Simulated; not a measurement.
# TiSiH2 (quintet): wB97M-V, B2PLYP, RPA-PBE over vertical spin and charge gaps and displaced geometries, def2-SVP

Aim: run TiSiH2 (quintet) with these functionals over vertical spin and charge gaps and displaced geometries, and hold them against the top wave-function level at the same points.

The runs use an electronic-structure code, Gaussian basis; def2-SVP, all electrons in the functionals, frozen cores in the correlation of double hybrids and RPA.

Plan: wB97M-V, B2PLYP, RPA-PBE, at charge 0, quintet; charge 0, triplet; charge 0, septet; charge 1, quartet; charge 1, sextet; displaced geometry v1; displaced geometry v2.

17 further runs of the same task are left out: 3 that didn't finish, 14 set aside as unsound or not needed.

## 1. What is computed

The geometry is a PBE0/def2-TZVP stationary point (not a proven minimum).

4 atoms, charge 0, spin multiplicity 5.

Atoms are counted from 1 here; the program's logs count them from 0.

Bond lengths: Ti1–Si2 2.493 Å, Ti1–H3 1.742 Å, Ti1–H4 1.742 Å. Angles: Si2–Ti1–H3 118.7°, Si2–Ti1–H4 118.7°, H3–Ti1–H4 122.5°.

No dispersion term is added; wB97M-V holds VV10 nonlocal correlation.

The geometry shown and the zero of energy belong to the point charge 0, quintet. The yardstick, UCCSD(T), and other wave-function levels (R restricted, U unrestricted, valence and pair active spaces) come from earlier runs.

## 2. wB97M-V, charge 0, quintet

in.yaml

```yaml
crystal:
  periodic: [false, false, false]
  atoms:
    - {symbol: Ti, position_ang: [0.000000, 0.000000, 0.876466]}
    - {symbol: Si, position_ang: [0.000000, 0.000000, -1.616810]}
    - {symbol: H, position_ang: [0.000000, 1.527869, 1.713949]}
    - {symbol: H, position_ang: [0.000000, -1.527869, 1.713949]}
basis:
  gaussian: {orbitals: def2-SVP}
magnetization: {spin_polarized: true, initial_magnetization: 4}
hamiltonian: {xc: {name: wB97M-V}}
output: {orbitals: {seedname: orbitals}}
```

The run is started by

```bash
$ dft run in.yaml --threads 1 --pin off --events-out ev --progress --plain --max-ram 2393MiB
```

What it wrote (excerpt; [...] marks lines left out):

```text
Functional definition: wB97M-V
  name "wB97M-V"
  cite "Mardirossian & Head-Gordon, J. Chem. Phys. 144, 214110 (2016) doi:10.1063/1.4952647"
  cite "Becke, J. Chem. Phys. 107, 8554 (1997) doi:10.1063/1.475007"
  cite "Vydrov & Van Voorhis, J. Chem. Phys. 133, 244103 (2010) doi:10.1063/1.3521275"
  # Of w^i u^j: cxij and so on, Table III.
[...]
  gx(w, u) = 1 - cx + cx01*u + cx10*w
  gss(w, u) = css00 + css04*u^4 + css10*w + css20*w^2 + css43*w^4*u^3
  gos(w, u) = cos00 + cos10*w + (cos20 + cos21*u)*w^2 + (cos60 + cos61*u)*w^6
[...]
      + integral(e_c_pw_mod_opposite_spin*gos(b97_w_opposite, b97_u_opposite)) + vv10(b, c)
622 factors; integrals over basis functions are off by at most 1.0e-3 eV
173 factors; integrals over basis functions are off by at most 1.7e-4 eV
[...]
mean field -31012.20597476 eV, -1139.6775487442 hartree, gradient 5.7e-6 eV, S^2 6.022332; 4 other end points of the search recorded, 0 dependent functions left out
reference -31012.20602528 eV, -1139.6775506007 hartree; 21, 17 occupied and 38, 42 virtual orbitals, 622 factors
Total energy: -31012.20602528 eV, -1139.6775506007 hartree
```

Run time: 32 s. Hardware: 1 thread of Arm Neoverse V2, shared host; peak memory 0.31 GiB.

From the report: ⟨S²⟩ of the determinant 6.022 (pure quintet: 6.00).

## 3. wB97M-V, charge 0, triplet

in.yaml: that of step 2 with these lines changed.

```diff
@@ -9,3 +9,3 @@
   gaussian: {orbitals: def2-SVP}
-magnetization: {spin_polarized: true, initial_magnetization: 4}
+magnetization: {spin_polarized: true, initial_magnetization: 2}
 hamiltonian: {xc: {name: wB97M-V}}
```

The command is unchanged.

What it wrote (excerpt; [...] marks lines left out):

```text
Functional definition: wB97M-V
  name "wB97M-V"
  cite "Mardirossian & Head-Gordon, J. Chem. Phys. 144, 214110 (2016) doi:10.1063/1.4952647"
  cite "Becke, J. Chem. Phys. 107, 8554 (1997) doi:10.1063/1.475007"
  cite "Vydrov & Van Voorhis, J. Chem. Phys. 133, 244103 (2010) doi:10.1063/1.3521275"
  # Of w^i u^j: cxij and so on, Table III.
[...]
  gx(w, u) = 1 - cx + cx01*u + cx10*w
  gss(w, u) = css00 + css04*u^4 + css10*w + css20*w^2 + css43*w^4*u^3
  gos(w, u) = cos00 + cos10*w + (cos20 + cos21*u)*w^2 + (cos60 + cos61*u)*w^6
[...]
      + integral(e_c_pw_mod_opposite_spin*gos(b97_w_opposite, b97_u_opposite)) + vv10(b, c)
622 factors; integrals over basis functions are off by at most 1.0e-3 eV
173 factors; integrals over basis functions are off by at most 1.7e-4 eV
[...]
mean field -31011.90793303 eV, -1139.6665959125 hartree, gradient 6.9e-6 eV, S^2 2.143180; 8 other end points of the search recorded, 0 dependent functions left out
reference -31011.90799231 eV, -1139.6665980911 hartree; 20, 18 occupied and 39, 41 virtual orbitals, 622 factors
Total energy: -31011.90799231 eV, -1139.6665980911 hartree
```

Wall time 2 min (1 thread of Arm Neoverse V2, shared host); peak memory 0.33 GiB.

From the report: ⟨S²⟩ of the determinant 2.143 (pure triplet: 2.00).

From charge 0, quintet: +6.9 kcal/mol.

## 4. wB97M-V, charge 0, septet

in.yaml: that of step 3 with these lines changed.

```diff
@@ -9,4 +9,4 @@
   gaussian: {orbitals: def2-SVP}
-magnetization: {spin_polarized: true, initial_magnetization: 2}
+magnetization: {spin_polarized: true, initial_magnetization: 6}
 hamiltonian: {xc: {name: wB97M-V}}
-output: {orbitals: {seedname: orbitals}}
+output: {forces: true, orbitals: {seedname: orbitals}}
```

Same command.

What it wrote (excerpt; [...] marks lines left out):

```text
Functional definition: wB97M-V
  name "wB97M-V"
  cite "Mardirossian & Head-Gordon, J. Chem. Phys. 144, 214110 (2016) doi:10.1063/1.4952647"
  cite "Becke, J. Chem. Phys. 107, 8554 (1997) doi:10.1063/1.475007"
  cite "Vydrov & Van Voorhis, J. Chem. Phys. 133, 244103 (2010) doi:10.1063/1.3521275"
  # Of w^i u^j: cxij and so on, Table III.
[...]
  gx(w, u) = 1 - cx + cx01*u + cx10*w
  gss(w, u) = css00 + css04*u^4 + css10*w + css20*w^2 + css43*w^4*u^3
  gos(w, u) = cos00 + cos10*w + (cos20 + cos21*u)*w^2 + (cos60 + cos61*u)*w^6
[...]
      + integral(e_c_pw_mod_opposite_spin*gos(b97_w_opposite, b97_u_opposite)) + vv10(b, c)
622 factors; integrals over basis functions are off by at most 1.0e-3 eV
173 factors; integrals over basis functions are off by at most 1.7e-4 eV
[...]
mean field -31009.29931096 eV, -1139.5707308198 hartree, gradient 1.5e-5 eV, S^2 12.012850; 3 other end points of the search recorded, 0 dependent functions left out
[...]
reference -31009.29937215 eV, -1139.5707330683 hartree; 22, 16 occupied and 37, 43 virtual orbitals, 622 factors
Total energy: -31009.29937215 eV, -1139.5707330683 hartree
Atom 0 at     0.000000     0.000000     0.876466 Å, force    -0.000000     0.000000    -1.116044 eV/Å
Atom 1 at     0.000000     0.000000    -1.616810 Å, force    -0.000000     0.000000    -0.256902 eV/Å
Atom 2 at     0.000000     1.527869     1.713949 Å, force     0.000000     1.014499     0.686473 eV/Å
Atom 3 at     0.000000    -1.527869     1.713949 Å, force     0.000000    -1.014499     0.686473 eV/Å
Dipole moment:    -0.000000    -0.000000     0.460770 e Å
```

Wall time 36 s (1 thread of Arm Neoverse V2, shared host); peak memory 0.31 GiB.

From the report: ⟨S²⟩ of the determinant 12.013 (pure septet: 12.00).

From charge 0, quintet: +67.0 kcal/mol.

## 5. wB97M-V, charge 1, quartet

in.yaml: that of step 4 with these lines changed.

```diff
@@ -9,3 +9,4 @@
   gaussian: {orbitals: def2-SVP}
-magnetization: {spin_polarized: true, initial_magnetization: 6}
+total_charge: 1
+magnetization: {spin_polarized: true, initial_magnetization: 3}
 hamiltonian: {xc: {name: wB97M-V}}
```

The command is unchanged.

What it wrote (excerpt; [...] marks lines left out):

```text
Functional definition: wB97M-V
  name "wB97M-V"
  cite "Mardirossian & Head-Gordon, J. Chem. Phys. 144, 214110 (2016) doi:10.1063/1.4952647"
  cite "Becke, J. Chem. Phys. 107, 8554 (1997) doi:10.1063/1.475007"
  cite "Vydrov & Van Voorhis, J. Chem. Phys. 133, 244103 (2010) doi:10.1063/1.3521275"
  # Of w^i u^j: cxij and so on, Table III.
[...]
  gx(w, u) = 1 - cx + cx01*u + cx10*w
  gss(w, u) = css00 + css04*u^4 + css10*w + css20*w^2 + css43*w^4*u^3
  gos(w, u) = cos00 + cos10*w + (cos20 + cos21*u)*w^2 + (cos60 + cos61*u)*w^6
[...]
      + integral(e_c_pw_mod_opposite_spin*gos(b97_w_opposite, b97_u_opposite)) + vv10(b, c)
622 factors; integrals over basis functions are off by at most 1.0e-3 eV
173 factors; integrals over basis functions are off by at most 1.7e-4 eV
[...]
mean field -31004.47137315 eV, -1139.3933073778 hartree, gradient 1.5e-5 eV, S^2 3.787116; 3 other end points of the search recorded, 0 dependent functions left out
[...]
reference -31004.47144694 eV, -1139.3933100895 hartree; 20, 17 occupied and 39, 42 virtual orbitals, 622 factors
Total energy: -31004.47144694 eV, -1139.3933100895 hartree
Atom 0 at     0.000000     0.000000     0.876466 Å, force    -0.000000     0.000000     1.346674 eV/Å
Atom 1 at     0.000000     0.000000    -1.616810 Å, force     0.000000    -0.000000    -0.517838 eV/Å
Atom 2 at     0.000000     1.527869     1.713949 Å, force    -0.000000    -0.634156    -0.414418 eV/Å
Atom 3 at     0.000000    -1.527869     1.713949 Å, force     0.000000     0.634156    -0.414418 eV/Å
Dipole moment:    -0.000000    -0.000000    -0.554372 e Å
```

It took 29 s on 1 thread of Arm Neoverse V2, shared host; peak memory 0.31 GiB.

From the report: ⟨S²⟩ of the determinant 3.787 (pure quartet: 3.75).

From charge 0, quintet: +178.4 kcal/mol.

## 6. wB97M-V, charge 1, sextet

in.yaml: that of step 5 with these lines changed.

```diff
@@ -10,3 +10,3 @@
 total_charge: 1
-magnetization: {spin_polarized: true, initial_magnetization: 3}
+magnetization: {spin_polarized: true, initial_magnetization: 5}
 hamiltonian: {xc: {name: wB97M-V}}
```

The command is unchanged.

What it wrote (excerpt; [...] marks lines left out):

```text
Functional definition: wB97M-V
  name "wB97M-V"
  cite "Mardirossian & Head-Gordon, J. Chem. Phys. 144, 214110 (2016) doi:10.1063/1.4952647"
  cite "Becke, J. Chem. Phys. 107, 8554 (1997) doi:10.1063/1.475007"
  cite "Vydrov & Van Voorhis, J. Chem. Phys. 133, 244103 (2010) doi:10.1063/1.3521275"
  # Of w^i u^j: cxij and so on, Table III.
[...]
  gx(w, u) = 1 - cx + cx01*u + cx10*w
  gss(w, u) = css00 + css04*u^4 + css10*w + css20*w^2 + css43*w^4*u^3
  gos(w, u) = cos00 + cos10*w + (cos20 + cos21*u)*w^2 + (cos60 + cos61*u)*w^6
[...]
      + integral(e_c_pw_mod_opposite_spin*gos(b97_w_opposite, b97_u_opposite)) + vv10(b, c)
622 factors; integrals over basis functions are off by at most 1.0e-3 eV
173 factors; integrals over basis functions are off by at most 1.7e-4 eV
[...]
mean field -31002.62748562 eV, -1139.3255457608 hartree, gradient 3.4e-6 eV, S^2 8.762917; 4 other end points of the search recorded, 0 dependent functions left out
[...]
reference -31002.62755581 eV, -1139.3255483402 hartree; 21, 16 occupied and 38, 43 virtual orbitals, 622 factors
Total energy: -31002.62755581 eV, -1139.3255483402 hartree
Atom 0 at     0.000000     0.000000     0.876466 Å, force    -0.000000     0.000000    -0.574874 eV/Å
Atom 1 at     0.000000     0.000000    -1.616810 Å, force     0.000000    -0.000000     0.126819 eV/Å
Atom 2 at     0.000000     1.527869     1.713949 Å, force    -0.000000     0.962448     0.224028 eV/Å
Atom 3 at     0.000000    -1.527869     1.713949 Å, force     0.000000    -0.962448     0.224028 eV/Å
Dipole moment:    -0.000000    -0.000000    -0.015460 e Å
```

Run time: 60 s. Hardware: 1 thread of Arm Neoverse V2, shared host; peak memory 0.32 GiB.

From the report: ⟨S²⟩ of the determinant 8.763 (pure sextet: 8.75).

From charge 0, quintet: +220.9 kcal/mol.

## 7. wB97M-V, displaced geometry v1

in.yaml

```yaml
crystal:
  periodic: [false, false, false]
  atoms:
    - {symbol: Ti, position_ang: [0.000410, 0.005511, 0.881488]}
    - {symbol: Si, position_ang: [-0.000423, -0.010632, -1.622941]}
    - {symbol: H, position_ang: [0.047541, 1.576547, 1.665205]}
    - {symbol: H, position_ang: [-0.055236, -1.542005, 1.695008]}
basis:
  gaussian: {orbitals: def2-SVP}
magnetization: {spin_polarized: true, initial_magnetization: 4}
hamiltonian: {xc: {name: wB97M-V}}
output: {orbitals: {seedname: orbitals}}
```

The command is unchanged.

What it wrote (excerpt; [...] marks lines left out):

```text
Functional definition: wB97M-V
  name "wB97M-V"
  cite "Mardirossian & Head-Gordon, J. Chem. Phys. 144, 214110 (2016) doi:10.1063/1.4952647"
  cite "Becke, J. Chem. Phys. 107, 8554 (1997) doi:10.1063/1.475007"
  cite "Vydrov & Van Voorhis, J. Chem. Phys. 133, 244103 (2010) doi:10.1063/1.3521275"
  # Of w^i u^j: cxij and so on, Table III.
[...]
  gx(w, u) = 1 - cx + cx01*u + cx10*w
  gss(w, u) = css00 + css04*u^4 + css10*w + css20*w^2 + css43*w^4*u^3
  gos(w, u) = cos00 + cos10*w + (cos20 + cos21*u)*w^2 + (cos60 + cos61*u)*w^6
[...]
      + integral(e_c_pw_mod_opposite_spin*gos(b97_w_opposite, b97_u_opposite)) + vv10(b, c)
624 factors; integrals over basis functions are off by at most 1.0e-3 eV
173 factors; integrals over basis functions are off by at most 1.7e-4 eV
[...]
mean field -31012.19885945 eV, -1139.6772872615 hartree, gradient 6.3e-6 eV, S^2 6.024529; 6 other end points of the search recorded, 0 dependent functions left out
reference -31012.19890922 eV, -1139.6772890905 hartree; 21, 17 occupied and 38, 42 virtual orbitals, 624 factors
Total energy: -31012.19890922 eV, -1139.6772890905 hartree
```

Wall time 35 s (1 thread of Arm Neoverse V2, shared host); peak memory 0.31 GiB.

From the report: ⟨S²⟩ of the determinant 6.025 (pure quintet: 6.00).

From charge 0, quintet: +0.2 kcal/mol.

## 8. wB97M-V, displaced geometry v2

in.yaml

```yaml
crystal:
  periodic: [false, false, false]
  atoms:
    - {symbol: Ti, position_ang: [0.060598, -0.001680, 0.871966]}
    - {symbol: Si, position_ang: [-0.104276, 0.006694, -1.609716]}
    - {symbol: H, position_ang: [-0.027656, 1.502139, 1.712863]}
    - {symbol: H, position_ang: [0.055453, -1.608869, 1.731077]}
basis:
  gaussian: {orbitals: def2-SVP}
magnetization: {spin_polarized: true, initial_magnetization: 4}
hamiltonian: {xc: {name: wB97M-V}}
output: {orbitals: {seedname: orbitals}}
```

Same command.

What it wrote (excerpt; [...] marks lines left out):

```text
Functional definition: wB97M-V
  name "wB97M-V"
  cite "Mardirossian & Head-Gordon, J. Chem. Phys. 144, 214110 (2016) doi:10.1063/1.4952647"
  cite "Becke, J. Chem. Phys. 107, 8554 (1997) doi:10.1063/1.475007"
  cite "Vydrov & Van Voorhis, J. Chem. Phys. 133, 244103 (2010) doi:10.1063/1.3521275"
  # Of w^i u^j: cxij and so on, Table III.
[...]
  gx(w, u) = 1 - cx + cx01*u + cx10*w
  gss(w, u) = css00 + css04*u^4 + css10*w + css20*w^2 + css43*w^4*u^3
  gos(w, u) = cos00 + cos10*w + (cos20 + cos21*u)*w^2 + (cos60 + cos61*u)*w^6
[...]
      + integral(e_c_pw_mod_opposite_spin*gos(b97_w_opposite, b97_u_opposite)) + vv10(b, c)
623 factors; integrals over basis functions are off by at most 1.1e-3 eV
173 factors; integrals over basis functions are off by at most 1.7e-4 eV
[...]
mean field -31012.17114710 eV, -1139.6762688512 hartree, gradient 9.6e-6 eV, S^2 6.024732; 6 other end points of the search recorded, 0 dependent functions left out
reference -31012.17119803 eV, -1139.6762707230 hartree; 21, 17 occupied and 38, 42 virtual orbitals, 623 factors
Total energy: -31012.17119803 eV, -1139.6762707230 hartree
```

Wall time 48 s (1 thread of Arm Neoverse V2, shared host); peak memory 0.31 GiB.

From the report: ⟨S²⟩ of the determinant 6.025 (pure quintet: 6.00).

From charge 0, quintet: +0.8 kcal/mol.

## 9. B2PLYP, charge 0, quintet

in.yaml

```yaml
crystal:
  periodic: [false, false, false]
  atoms:
    - {symbol: Ti, position_ang: [0.000000, 0.000000, 0.876466]}
    - {symbol: Si, position_ang: [0.000000, 0.000000, -1.616810]}
    - {symbol: H, position_ang: [0.000000, 1.527869, 1.713949]}
    - {symbol: H, position_ang: [0.000000, -1.527869, 1.713949]}
basis:
  gaussian: {orbitals: def2-SVP}
magnetization: {spin_polarized: true, initial_magnetization: 4}
hamiltonian: {xc: {name: B2PLYP}}
correlation: {electrons: outside_noble_gas}
```

The command is unchanged.

What it wrote (excerpt; [...] marks lines left out):

```text
Functional definition: B2PLYP
  name "B2PLYP"
  cite "Grimme, J. Chem. Phys. 124, 034108 (2006) doi:10.1063/1.2148954"
  cite "Becke, Phys. Rev. A 38, 3098 (1988) doi:10.1103/PhysRevA.38.3098"
  cite "Lee, Yang & Parr, Phys. Rev. B 37, 785 (1988) doi:10.1103/PhysRevB.37.785"
[...]
622 factors; integrals over basis functions are off by at most 1.0e-3 eV
[...]
mean field -31002.63084184 eV, -1139.3256690996 hartree, gradient 6.6e-6 eV, S^2 6.039331; 6 other end points of the search recorded, 0 dependent functions left out
14 core orbitals not correlated: weight in the atoms' cores, before any rotation towards them, 0.999 or more for the frozen orbitals, at most 0.000 for the correlated occupied ones
reference -31002.63099971 eV, -1139.3256749014 hartree; 7, 3 occupied and 38, 42 virtual orbitals, 622 factors
second order -5.44780080 eV of doubles, -0.00000000 eV of singles
Total energy: -31004.10190593 eV, -1139.3797297078 hartree
```

Run time: 9 s. Hardware: 1 thread of Arm Neoverse V2, shared host.

From the report: ⟨S²⟩ of the determinant 6.039 (pure quintet: 6.00).

## 10. B2PLYP, charge 0, triplet

in.yaml: that of step 9 with these lines changed.

```diff
@@ -9,3 +9,3 @@
   gaussian: {orbitals: def2-SVP}
-magnetization: {spin_polarized: true, initial_magnetization: 4}
+magnetization: {spin_polarized: true, initial_magnetization: 2}
 hamiltonian: {xc: {name: B2PLYP}}
```

The command is unchanged.

What it wrote (excerpt; [...] marks lines left out):

```text
Functional definition: B2PLYP
  name "B2PLYP"
  cite "Grimme, J. Chem. Phys. 124, 034108 (2006) doi:10.1063/1.2148954"
  cite "Becke, Phys. Rev. A 38, 3098 (1988) doi:10.1103/PhysRevA.38.3098"
  cite "Lee, Yang & Parr, Phys. Rev. B 37, 785 (1988) doi:10.1103/PhysRevB.37.785"
[...]
622 factors; integrals over basis functions are off by at most 1.0e-3 eV
[...]
mean field -31002.40783535 eV, -1139.3174737622 hartree, gradient 2.2e-6 eV, S^2 2.975320; 19 other end points of the search recorded, 0 dependent functions left out
14 core orbitals not correlated: weight in the atoms' cores, before any rotation towards them, 0.999 or more for the frozen orbitals, at most 0.000 for the correlated occupied ones
reference -31002.40799700 eV, -1139.3174797030 hartree; 6, 4 occupied and 39, 41 virtual orbitals, 622 factors
second order -5.57567390 eV of doubles, -0.00000000 eV of singles
Total energy: -31003.91342896 eV, -1139.3728033068 hartree
```

Wall time 69 s (1 thread of Arm Neoverse V2, shared host).

From the report: ⟨S²⟩ of the determinant 2.975 (pure triplet: 2.00). The determinant is far from a pure spin state, so its energy mixes those of several spin states (harmless only where they are near-degenerate, as at dissociation).

From charge 0, quintet: +4.3 kcal/mol.

## 11. B2PLYP, charge 0, septet

in.yaml: that of step 10 with these lines changed.

```diff
@@ -9,3 +9,3 @@
   gaussian: {orbitals: def2-SVP}
-magnetization: {spin_polarized: true, initial_magnetization: 2}
+magnetization: {spin_polarized: true, initial_magnetization: 6}
 hamiltonian: {xc: {name: B2PLYP}}
```

Same command.

What it wrote (excerpt; [...] marks lines left out):

```text
Functional definition: B2PLYP
  name "B2PLYP"
  cite "Grimme, J. Chem. Phys. 124, 034108 (2006) doi:10.1063/1.2148954"
  cite "Becke, Phys. Rev. A 38, 3098 (1988) doi:10.1103/PhysRevA.38.3098"
  cite "Lee, Yang & Parr, Phys. Rev. B 37, 785 (1988) doi:10.1103/PhysRevB.37.785"
[...]
622 factors; integrals over basis functions are off by at most 1.0e-3 eV
[...]
mean field -31000.05556425 eV, -1139.2310293939 hartree, gradient 2.6e-6 eV, S^2 12.022950; 6 other end points of the search recorded, 0 dependent functions left out
14 core orbitals not correlated: weight in the atoms' cores, before any rotation towards them, 0.999 or more for the frozen orbitals, at most 0.001 for the correlated occupied ones
reference -31000.05572668 eV, -1139.2310353631 hartree; 8, 2 occupied and 37, 43 virtual orbitals, 622 factors
second order -4.37871160 eV of doubles, -0.00000000 eV of singles
Total energy: -31001.23797881 eV, -1139.2744823276 hartree
```

Wall time 8.5 s (1 thread of Arm Neoverse V2, shared host).

From the report: ⟨S²⟩ of the determinant 12.023 (pure septet: 12.00).

From charge 0, quintet: +66.0 kcal/mol.

## 12. B2PLYP, charge 1, quartet

in.yaml: that of step 11 with these lines changed.

```diff
@@ -9,3 +9,4 @@
   gaussian: {orbitals: def2-SVP}
-magnetization: {spin_polarized: true, initial_magnetization: 6}
+total_charge: 1
+magnetization: {spin_polarized: true, initial_magnetization: 3}
 hamiltonian: {xc: {name: B2PLYP}}
```

Launched as before.

What it wrote (excerpt; [...] marks lines left out):

```text
Functional definition: B2PLYP
  name "B2PLYP"
  cite "Grimme, J. Chem. Phys. 124, 034108 (2006) doi:10.1063/1.2148954"
  cite "Becke, Phys. Rev. A 38, 3098 (1988) doi:10.1103/PhysRevA.38.3098"
  cite "Lee, Yang & Parr, Phys. Rev. B 37, 785 (1988) doi:10.1103/PhysRevB.37.785"
[...]
622 factors; integrals over basis functions are off by at most 1.0e-3 eV
[...]
mean field -30994.86010627 eV, -1139.0400998347 hartree, gradient 2.0e-6 eV, S^2 3.834866; 6 other end points of the search recorded, 0 dependent functions left out
14 core orbitals not correlated: weight in the atoms' cores, before any rotation towards them, 0.999 or more for the frozen orbitals, at most 0.000 for the correlated occupied ones
reference -30994.86028801 eV, -1139.0401065133 hartree; 6, 3 occupied and 39, 42 virtual orbitals, 622 factors
second order -5.07468737 eV of doubles, -0.00000000 eV of singles
Total energy: -30996.23045360 eV, -1139.0904591700 hartree
```

It took 8.5 s on 1 thread of Arm Neoverse V2, shared host.

From the report: ⟨S²⟩ of the determinant 3.835 (pure quartet: 3.75).

From charge 0, quintet: +181.5 kcal/mol.

(Part 1 of 2 ends here.)
